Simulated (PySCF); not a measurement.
# Solver options tried on Br2⁻, part 2 of 2

PySCF 2.14.0; each run moves one setting of the base script, with the edits that it forces. Earlier steps stand in the parts before.

**6. Initial guess sap**

Variant 4 changes initial guess: minao → sap.

File input.py:

```python
from pyscf import gto, scf

mol = gto.M(
    atom='Br 0 0 0; Br 0 0 2.097',
    basis='sto-3g',
    charge=-1,
    spin=1,
    verbose=4,
)
mf = scf.ROHF(mol)
mf.init_guess = 'sap'
mf.kernel()
mf.analyze()
print('orbital energies (hartree):', mf.mo_energy[..., max(0, mol.nelec[1]-3):mol.nelec[0]+3].round(4))
```

The run is started by

```
$ python input.py
```

What it wrote:

```text
[... 22 set-up lines left out, the same as in an earlier log ...]
initial guess = sap
[... 13 set-up lines left out, the same as in an earlier log ...]
Initial guess from superposition of atomic potentials (doi:10.1021/acs.jctc.8b01089)
This is the Gaussian fit version as described in doi:10.1063/5.0004046.
Found SAP basis sapgrasplarge
[... 1 set-up line left out, the same as in an earlier log ...]
WARN: SAP basis coefficients must be equal or closeto total electronic charge: -70.00000000000001 !≃ 71
Check fails with value 0.9999999999999858
[... 1 set-up line left out, the same as in an earlier log ...]
  HOMO = -0.22136253347015  LUMO = -0.0575829814165654  gap/eV = 4.45667
init E= -5089.29525996293
cycle= 1 E= -5089.06868205033  delta_E= 0.227  |g|= 0.0378  |ddm|= 2.18
cycle= 2 E= -5089.07052498747  delta_E= -0.00184  |g|= 0.00542  |ddm|= 0.107
cycle= 3 E= -5089.07056356619  delta_E= -3.86e-05  |g|= 2.86e-05  |ddm|= 0.0179
cycle= 4 E= -5089.07056356688  delta_E= -6.89e-10  |g|= 9.2e-07  |ddm|= 7.5e-05
Extra cycle  E= -5089.07056356687  delta_E= 1.82e-12  |g|= 1.26e-07  |ddm|= 2.5e-06
converged SCF energy = -5089.07056356687
**** SCF Summaries ****
Total Energy =                       -5089.070563566874625
Nuclear Repulsion Energy =             309.128318253218879
One-electron Energy =                -7768.635614220964271
Two-electron Energy =                 2370.436732400871279
Two-electron Coulomb Energy =         2552.355381572627266
DFT Exchange-Correlation Energy =     -181.918649171755987
**** MO energy ****
                Roothaan           | alpha              | beta
MO #1   energy= -484.052602422917  | -484.053637566374  | -484.051567279463  occ= 2
MO #2   energy= -484.052595094696  | -484.053630193716  | -484.051559995677  occ= 2
MO #3   energy= -62.7884695542972  | -62.7895255120519  | -62.7874135965428  occ= 2
MO #4   energy= -62.7870378718265  | -62.7880931046082  | -62.7859826390447  occ= 2
MO #5   energy= -57.3365686397979  | -57.3396214712438  | -57.3335158083519  occ= 2
MO #6   energy= -57.3365340097533  | -57.3395871582323  | -57.3334808612742  occ= 2
MO #7   energy= -57.3350490227691  | -57.335476779073   | -57.3346212664651  occ= 2
MO #8   energy= -57.3350490227688  | -57.3354767790729  | -57.334621266465   occ= 2
MO #9   energy= -57.3350364523399  | -57.3354640952981  | -57.3346088093816  occ= 2
MO #10  energy= -57.3350364523398  | -57.3354640952982  | -57.3346088093816  occ= 2
MO #11  energy= -8.75309838915448  | -8.75631960135017  | -8.74987717694674  occ= 2
MO #12  energy= -8.75238055897856  | -8.75558677970442  | -8.74917433825273  occ= 2
MO #13  energy= -6.50470509902804  | -6.51283796572231  | -6.49657223238978  occ= 2
MO #14  energy= -6.50295780685969  | -6.51114164317592  | -6.49477397054343  occ= 2
MO #15  energy= -6.49374449779     | -6.49512599874328  | -6.49236299683675  occ= 2
MO #16  energy= -6.49374449778999  | -6.49512599874329  | -6.49236299683676  occ= 2
MO #17  energy= -6.49271493955529  | -6.4940713016332   | -6.49135857747732  occ= 2
MO #18  energy= -6.49271493955522  | -6.49407130163321  | -6.49135857747733  occ= 2
MO #19  energy= -1.85768512266146  | -1.86091266286845  | -1.85445758185357  occ= 2
MO #20  energy= -1.85652078738134  | -1.85998973139711  | -1.85305184336558  occ= 2
MO #21  energy= -1.85292758990722  | -1.85520883297506  | -1.85064634683938  occ= 2
MO #22  energy= -1.85292758990719  | -1.85520883297506  | -1.85064634683939  occ= 2
MO #23  energy= -1.85292007526823  | -1.85520483198565  | -1.85063531855081  occ= 2
MO #24  energy= -1.85292007526818  | -1.85520483198565  | -1.85063531855081  occ= 2
MO #25  energy= -1.84425903445405  | -1.84494563417951  | -1.84357243472859  occ= 2
MO #26  energy= -1.84425903445402  | -1.84494563417951  | -1.8435724347286   occ= 2
MO #27  energy= -1.8442553438998   | -1.84494099519655  | -1.84356969260297  occ= 2
MO #28  energy= -1.84425534389976  | -1.84494099519655  | -1.84356969260297  occ= 2
MO #29  energy= -0.652124817995083 | -0.676284383702674 | -0.62796525228753  occ= 2
MO #30  energy= -0.443210264934462 | -0.469679334456779 | -0.416741135784897 occ= 2
MO #31  energy= -0.130246147483216 | -0.181210601295082 | -0.0792816936714038 occ= 2
MO #32  energy= -0.0885521273167438 | -0.0985617608730375 | -0.0785424937604758 occ= 2
MO #33  energy= -0.088552127316713 | -0.0985617608730358 | -0.0785424937604741 occ= 2
MO #34  energy= 0.0441581397345978 | 0.0319882814567998 | 0.056327998012403  occ= 2
MO #35  energy= 0.0441581397346396 | 0.0319882814567957 | 0.0563279980123988 occ= 2
MO #36  energy= 0.436955883289869  | 0.232531959812647  | 0.641379746582622  occ= 1
 ** Mulliken pop on meta-lowdin orthogonal AOs  **
 ** Mulliken pop  **
pop of  0 Br 1s           2.00000
pop of  0 Br 2s           1.99999
pop of  0 Br 3s           1.99942
pop of  0 Br 4s           1.96556
pop of  0 Br 2px          2.00000
pop of  0 Br 2py          2.00000
pop of  0 Br 2pz          2.00000
pop of  0 Br 3px          2.00000
pop of  0 Br 3py          2.00000
pop of  0 Br 3pz          1.99958
pop of  0 Br 4px          2.00000
pop of  0 Br 4py          2.00000
pop of  0 Br 4pz          1.53592
pop of  0 Br 3dxy         2.00000
pop of  0 Br 3dyz         2.00000
pop of  0 Br 3dz^2        1.99952
pop of  0 Br 3dxz         2.00000
pop of  0 Br 3dx2-y2      2.00000
pop of  1 Br 1s           2.00000
pop of  1 Br 2s           1.99999
pop of  1 Br 3s           1.99942
pop of  1 Br 4s           1.96556
pop of  1 Br 2px          2.00000
pop of  1 Br 2py          2.00000
pop of  1 Br 2pz          2.00000
pop of  1 Br 3px          2.00000
pop of  1 Br 3py          2.00000
pop of  1 Br 3pz          1.99958
pop of  1 Br 4px          2.00000
pop of  1 Br 4py          2.00000
pop of  1 Br 4pz          1.53592
pop of  1 Br 3dxy         2.00000
pop of  1 Br 3dyz         2.00000
pop of  1 Br 3dz^2        1.99952
pop of  1 Br 3dxz         2.00000
pop of  1 Br 3dx2-y2      2.00000
 ** Mulliken atomic charges  **
charge of    0Br =     -0.50000
charge of    1Br =     -0.50000

WARN: System has nonzero charge -1; the dipole moment is origin-dependent.
Location of origin: [0. 0. 0.]

Dipole moment(X, Y, Z, Debye):  0.00000,  0.00000, -5.03616
orbital energies (hartree): [-0.0886  0.0442  0.0442  0.437 ]
```

Run time: 1 s. Hardware: 1 thread, shared host.

Result: E(SCF) = -5089.070564 Eh (no change), 4 cycles.

**7. Convergence threshold 1e-07 hartree**

Variant 5 changes convergence threshold: default → 1e-07 hartree.

File input.py:

```python
from pyscf import gto, scf

mol = gto.M(
    atom='Br 0 0 0; Br 0 0 2.097',
    basis='sto-3g',
    charge=-1,
    spin=1,
    verbose=4,
)
mf = scf.ROHF(mol)
mf.conv_tol = 1e-07
mf.kernel()
mf.analyze()
print('orbital energies (hartree):', mf.mo_energy[..., max(0, mol.nelec[1]-3):mol.nelec[0]+3].round(4))
```

The run is started by

```
$ python input.py
```

What it wrote:

```text
[... 29 set-up lines left out, the same as in an earlier log ...]
SCF conv_tol = 1e-07
[... 5 set-up lines left out, the same as in an earlier log ...]
Set gradient conv threshold to 0.000316228
init E= -5082.01355439558
cycle= 1 E= -5089.06969506112  delta_E= -7.06  |g|= 0.0759  |ddm|= 2.01
cycle= 2 E= -5089.07056199784  delta_E= -0.000867  |g|= 0.00284  |ddm|= 0.0283
cycle= 3 E= -5089.07056356396  delta_E= -1.57e-06  |g|= 7.71e-05  |ddm|= 0.00141
cycle= 4 E= -5089.07056356688  delta_E= -2.91e-09  |g|= 1.72e-06  |ddm|= 7.97e-05
Extra cycle  E= -5089.07056356688  delta_E=    0  |g|= 1.92e-07  |ddm|= 1.78e-06
converged SCF energy = -5089.07056356688
**** SCF Summaries ****
Total Energy =                       -5089.070563566876444
Nuclear Repulsion Energy =             309.128318253218879
One-electron Energy =                -7768.635613958327667
Two-electron Energy =                 2370.436732138232401
Two-electron Coulomb Energy =         2552.355381316577677
DFT Exchange-Correlation Energy =     -181.918649178345277
**** MO energy ****
                Roothaan           | alpha              | beta
MO #1   energy= -484.05260244636   | -484.053637590644  | -484.051567302078  occ= 2
MO #2   energy= -484.052595118139  | -484.053630217987  | -484.051560018293  occ= 2
MO #3   energy= -62.7884695743917  | -62.7895255324902  | -62.787413616294   occ= 2
MO #4   energy= -62.7870378919117  | -62.78809312503    | -62.7859826587934  occ= 2
MO #5   energy= -57.3365686612537  | -57.3396214914465  | -57.3335158310579  occ= 2
MO #6   energy= -57.3365340312105  | -57.339587178439   | -57.3334808839818  occ= 2
MO #7   energy= -57.3350490431214  | -57.3354767995749  | -57.3346212866682  occ= 2
MO #8   energy= -57.3350490431214  | -57.3354767995747  | -57.334621286668   occ= 2
MO #9   energy= -57.3350364726917  | -57.3354641158003  | -57.3346088295831  occ= 2
MO #10  energy= -57.3350364726916  | -57.3354641158003  | -57.3346088295831  occ= 2
MO #11  energy= -8.75309841577352  | -8.75631962918826  | -8.74987720235544  occ= 2
MO #12  energy= -8.75238058542194  | -8.75558680744246  | -8.7491743634013   occ= 2
MO #13  energy= -6.50470512026061  | -6.51283798908648  | -6.49657225189963  occ= 2
MO #14  energy= -6.50295782817283  | -6.51114166683008  | -6.49477398951556  occ= 2
MO #15  energy= -6.49374452716013  | -6.49512602654702  | -6.4923630277732   occ= 2
MO #16  energy= -6.49374452716012  | -6.49512602654704  | -6.49236302777322  occ= 2
MO #17  energy= -6.49271496908001  | -6.49407132947529  | -6.49135860868471  occ= 2
MO #18  energy= -6.49271496908     | -6.49407132947528  | -6.49135860868471  occ= 2
MO #19  energy= -1.85768516113126  | -1.86091268652772  | -1.85445763160574  occ= 2
MO #20  energy= -1.85652082892076  | -1.85998975404538  | -1.85305190379616  occ= 2
MO #21  energy= -1.85292761446673  | -1.855208858401    | -1.85064637053246  occ= 2
MO #22  energy= -1.8529276144667   | -1.85520885840101  | -1.85064637053246  occ= 2
MO #23  energy= -1.85292009991487  | -1.8552048574889   | -1.85063534234078  occ= 2
MO #24  energy= -1.85292009991482  | -1.8552048574889   | -1.85063534234078  occ= 2
MO #25  energy= -1.84425906263147  | -1.84494566045843  | -1.84357246480448  occ= 2
MO #26  energy= -1.84425906263143  | -1.84494566045843  | -1.84357246480448  occ= 2
MO #27  energy= -1.8442553720811   | -1.84494102147548  | -1.84356972268662  occ= 2
MO #28  energy= -1.84425537208107  | -1.84494102147547  | -1.84356972268661  occ= 2
MO #29  energy= -0.652124870057328 | -0.676284460328465 | -0.627965279786202 occ= 2
MO #30  energy= -0.44321023901448  | -0.469679323624926 | -0.416741131639157 occ= 2
MO #31  energy= -0.130246190323177 | -0.181210586141226 | -0.0792817945051643 occ= 2
MO #32  energy= -0.088552161297538 | -0.0985618041865583 | -0.0785425184084799 occ= 2
MO #33  energy= -0.0885521612975336 | -0.0985618041865509 | -0.0785425184084721 occ= 2
MO #34  energy= 0.0441581217691496 | 0.0319882501498442 | 0.0563279933884965 occ= 2
MO #35  energy= 0.0441581217691881 | 0.0319882501498495 | 0.0563279933885022 occ= 2
MO #36  energy= 0.436955844115337  | 0.232531915213321  | 0.641379746582665  occ= 1
 ** Mulliken pop on meta-lowdin orthogonal AOs  **
 ** Mulliken pop  **
pop of  0 Br 1s           2.00000
pop of  0 Br 2s           1.99999
pop of  0 Br 3s           1.99942
pop of  0 Br 4s           1.96556
pop of  0 Br 2px          2.00000
pop of  0 Br 2py          2.00000
pop of  0 Br 2pz          2.00000
pop of  0 Br 3px          2.00000
pop of  0 Br 3py          2.00000
pop of  0 Br 3pz          1.99958
pop of  0 Br 4px          2.00000
pop of  0 Br 4py          2.00000
pop of  0 Br 4pz          1.53592
pop of  0 Br 3dxy         2.00000
pop of  0 Br 3dyz         2.00000
pop of  0 Br 3dz^2        1.99952
pop of  0 Br 3dxz         2.00000
pop of  0 Br 3dx2-y2      2.00000
pop of  1 Br 1s           2.00000
pop of  1 Br 2s           1.99999
pop of  1 Br 3s           1.99942
pop of  1 Br 4s           1.96556
pop of  1 Br 2px          2.00000
pop of  1 Br 2py          2.00000
pop of  1 Br 2pz          2.00000
pop of  1 Br 3px          2.00000
pop of  1 Br 3py          2.00000
pop of  1 Br 3pz          1.99958
pop of  1 Br 4px          2.00000
pop of  1 Br 4py          2.00000
pop of  1 Br 4pz          1.53592
pop of  1 Br 3dxy         2.00000
pop of  1 Br 3dyz         2.00000
pop of  1 Br 3dz^2        1.99952
pop of  1 Br 3dxz         2.00000
pop of  1 Br 3dx2-y2      2.00000
 ** Mulliken atomic charges  **
charge of    0Br =     -0.50000
charge of    1Br =     -0.50000

WARN: System has nonzero charge -1; the dipole moment is origin-dependent.
Location of origin: [0. 0. 0.]

Dipole moment(X, Y, Z, Debye): -0.00000, -0.00000, -5.03616
orbital energies (hartree): [-0.0886  0.0442  0.0442  0.437 ]
```

It took 1.1 s on 1 thread, shared host.

Outcome: E(SCF) = -5089.070564 Eh (no change), 4 cycles.

**8. Level shift -0.2 hartree**

Variant 6 changes level shift: none → -0.2 hartree.

File input.py:

```python
from pyscf import gto, scf

mol = gto.M(
    atom='Br 0 0 0; Br 0 0 2.097',
    basis='sto-3g',
    charge=-1,
    spin=1,
    verbose=4,
)
mf = scf.ROHF(mol)
mf.level_shift = -0.2
mf.kernel()
mf.analyze()
print('orbital energies (hartree):', mf.mo_energy[..., max(0, mol.nelec[1]-3):mol.nelec[0]+3].round(4))
```

The run is started by

```
$ python input.py
```

What it wrote:

```text
[... 24 set-up lines left out, the same as in an earlier log ...]
level_shift factor = -0.2
[... 11 set-up lines left out, the same as in an earlier log ...]
init E= -5082.01355439558
cycle= 1 E= -5089.06877079545  delta_E= -7.06  |g|= 0.0755  |ddm|= 2.01
cycle= 2 E= -5089.07056190963  delta_E= -0.00179  |g|= 0.00185  |ddm|= 0.0939
cycle= 3 E= -5089.07056355931  delta_E= -1.65e-06  |g|= 8.5e-05  |ddm|= 0.00334
cycle= 4 E= -5089.07056356687  delta_E= -7.55e-09  |g|= 3.19e-06  |ddm|= 0.000246
cycle= 5 E= -5089.07056356687  delta_E= -6.37e-12  |g|= 1.22e-07  |ddm|= 4.9e-06
Extra cycle  E= -5089.07056356688  delta_E= -1.82e-12  |g|= 1.57e-08  |ddm|= 3.14e-07
converged SCF energy = -5089.07056356688
**** SCF Summaries ****
Total Energy =                       -5089.070563566875535
Nuclear Repulsion Energy =             309.128318253218879
One-electron Energy =                -7768.635613406233460
Two-electron Energy =                 2370.436731586139103
Two-electron Coulomb Energy =         2552.355380750697805
DFT Exchange-Correlation Energy =     -181.918649164558701
**** MO energy ****
                Roothaan           | alpha              | beta
MO #1   energy= -484.052602519615  | -484.053637663981  | -484.051567375251  occ= 2
MO #2   energy= -484.052595191393  | -484.053630291324  | -484.051560091465  occ= 2
MO #3   energy= -62.7884696469453  | -62.7895256065124  | -62.7874136873785  occ= 2
MO #4   energy= -62.7870379644588  | -62.7880931990578  | -62.7859827298598  occ= 2
MO #5   energy= -57.336568732394   | -57.3396215636016  | -57.3335159011864  occ= 2
MO #6   energy= -57.3365341023524  | -57.3395872505934  | -57.3334809541111  occ= 2
MO #7   energy= -57.3350491177287  | -57.3354768745569  | -57.3346213609004  occ= 2
MO #8   energy= -57.3350491177286  | -57.335476874557   | -57.3346213609004  occ= 2
MO #9   energy= -57.3350365473004  | -57.3354641907824  | -57.3346089038183  occ= 2
MO #10  energy= -57.3350365473003  | -57.3354641907824  | -57.3346089038183  occ= 2
MO #11  energy= -8.75309847533086  | -8.7563196909989   | -8.74987725965816  occ= 2
MO #12  energy= -8.75238064498066  | -8.75558686918058  | -8.74917442078085  occ= 2
MO #13  energy= -6.50470518084493  | -6.51283804383174  | -6.49657231788436  occ= 2
MO #14  energy= -6.50295788908759  | -6.511141721625    | -6.4947740565502   occ= 2
MO #15  energy= -6.49374458782608  | -6.49512609121307  | -6.49236308443909  occ= 2
MO #16  energy= -6.49374458782607  | -6.49512609121307  | -6.4923630844391   occ= 2
MO #17  energy= -6.49271502975098  | -6.4940713942086   | -6.49135866529326  occ= 2
MO #18  energy= -6.49271502975091  | -6.4940713942086   | -6.49135866529326  occ= 2
MO #19  energy= -1.85768520238204  | -1.86091274513712  | -1.85445765969953  occ= 2
MO #20  energy= -1.85652086618948  | -1.85998981393336  | -1.85305191844558  occ= 2
MO #21  energy= -1.85292767532772  | -1.85520891793713  | -1.85064643271826  occ= 2
MO #22  energy= -1.8529276753277   | -1.85520891793713  | -1.85064643271827  occ= 2
MO #23  energy= -1.85292016065177  | -1.85520491688297  | -1.85063540442048  occ= 2
MO #24  energy= -1.85292016065172  | -1.85520491688297  | -1.85063540442048  occ= 2
MO #25  energy= -1.84425912706228  | -1.84494572846229  | -1.8435725256622   occ= 2
MO #26  energy= -1.84425912706224  | -1.84494572846229  | -1.8435725256622   occ= 2
MO #27  energy= -1.84425543651008  | -1.84494108947934  | -1.84356978354079  occ= 2
MO #28  energy= -1.84425543651004  | -1.84494108947933  | -1.84356978354078  occ= 2
MO #29  energy= -0.652124924857826 | -0.676284530786853 | -0.627965318928811 occ= 2
MO #30  energy= -0.443210224102879 | -0.469679318916087 | -0.416741136696292 occ= 2
MO #31  energy= -0.1302462396957   | -0.181210580089601 | -0.0792818993017956 occ= 2
MO #32  energy= -0.0885521950531322 | -0.0985618444614167 | -0.0785425456448249 occ= 2
MO #33  energy= -0.0885521950531087 | -0.0985618444614155 | -0.0785425456448238 occ= 2
MO #34  energy= 0.0441581007386076 | 0.0319882197182429 | 0.056327981758973  occ= 2
MO #35  energy= 0.0441581007386591 | 0.0319882197182481 | 0.0563279817589779 occ= 2
MO #36  energy= 0.436955804677037  | 0.232531870271759  | 0.641379746582956  occ= 1
 ** Mulliken pop on meta-lowdin orthogonal AOs  **
 ** Mulliken pop  **
pop of  0 Br 1s           2.00000
pop of  0 Br 2s           1.99999
pop of  0 Br 3s           1.99942
pop of  0 Br 4s           1.96556
pop of  0 Br 2px          2.00000
pop of  0 Br 2py          2.00000
pop of  0 Br 2pz          2.00000
pop of  0 Br 3px          2.00000
pop of  0 Br 3py          2.00000
pop of  0 Br 3pz          1.99958
pop of  0 Br 4px          2.00000
pop of  0 Br 4py          2.00000
pop of  0 Br 4pz          1.53592
pop of  0 Br 3dxy         2.00000
pop of  0 Br 3dyz         2.00000
pop of  0 Br 3dz^2        1.99952
pop of  0 Br 3dxz         2.00000
pop of  0 Br 3dx2-y2      2.00000
pop of  1 Br 1s           2.00000
pop of  1 Br 2s           1.99999
pop of  1 Br 3s           1.99942
pop of  1 Br 4s           1.96556
pop of  1 Br 2px          2.00000
pop of  1 Br 2py          2.00000
pop of  1 Br 2pz          2.00000
pop of  1 Br 3px          2.00000
pop of  1 Br 3py          2.00000
pop of  1 Br 3pz          1.99958
pop of  1 Br 4px          2.00000
pop of  1 Br 4py          2.00000
pop of  1 Br 4pz          1.53592
pop of  1 Br 3dxy         2.00000
pop of  1 Br 3dyz         2.00000
pop of  1 Br 3dz^2        1.99952
pop of  1 Br 3dxz         2.00000
pop of  1 Br 3dx2-y2      2.00000
 ** Mulliken atomic charges  **
charge of    0Br =     -0.50000
charge of    1Br =     -0.50000

WARN: System has nonzero charge -1; the dipole moment is origin-dependent.
Location of origin: [0. 0. 0.]

Dipole moment(X, Y, Z, Debye): -0.00000, -0.00000, -5.03616
orbital energies (hartree): [-0.0886  0.0442  0.0442  0.437 ]
```

It took 1.1 s on 1 thread, shared host.

This run: E(SCF) = -5089.070564 Eh (no change), 5 cycles.

**9. Side by side**

The summary covers parts 1 to 2.

```
                                run  E(SCF) (hartree)  from base (eV)   cycles
                               base      -5089.070564               0        5
              level shift 1 hartree      -5089.070564          0.0000       11
convergence threshold 1e-05 hartree      -5089.070564          0.0000        3
             second-order solver on      -5089.070564          0.0000  2 macro
                  initial guess sap      -5089.070564          0.0000        4
convergence threshold 1e-07 hartree      -5089.070564          0.0000        4
           level shift -0.2 hartree      -5089.070564          0.0000        5
```

Wall time on 1 thread, shared host, start-up included: base 1.2 s; level shift 1 hartree 1.2 s; convergence threshold 1e-05 hartree 1.1 s; second-order solver on 1.2 s; initial guess sap 1 s; convergence threshold 1e-07 hartree 1.1 s; level shift -0.2 hartree 1.1 s.

Distance from each run's final energy (log10 hartree) by cycle:

```
                                run  cycle 1  cycle 2  cycle 3  cycle 5  cycle 8  cycle 12
                               base     -3.1     -5.8     -8.5    < -11     done      done
              level shift 1 hartree     -2.1     -2.9     -3.6     -5.4     -8.0      done
convergence threshold 1e-05 hartree     -3.1     -5.8     -8.5     done     done      done
                  initial guess sap     -2.7     -4.4     -9.2     done     done      done
convergence threshold 1e-07 hartree     -3.1     -5.8     -8.5     done     done      done
           level shift -0.2 hartree     -2.7     -5.8     -8.1    -11.0     done      done
```

What this shows: The SCF energy stays the same, to the digits that matter, with level shift 1 hartree or convergence threshold 1e-05 hartree or second-order solver on or initial guess sap or convergence threshold 1e-07 hartree or level shift -0.2 hartree. The base needs 5 cycles and the run with level shift 1 hartree needs 11.
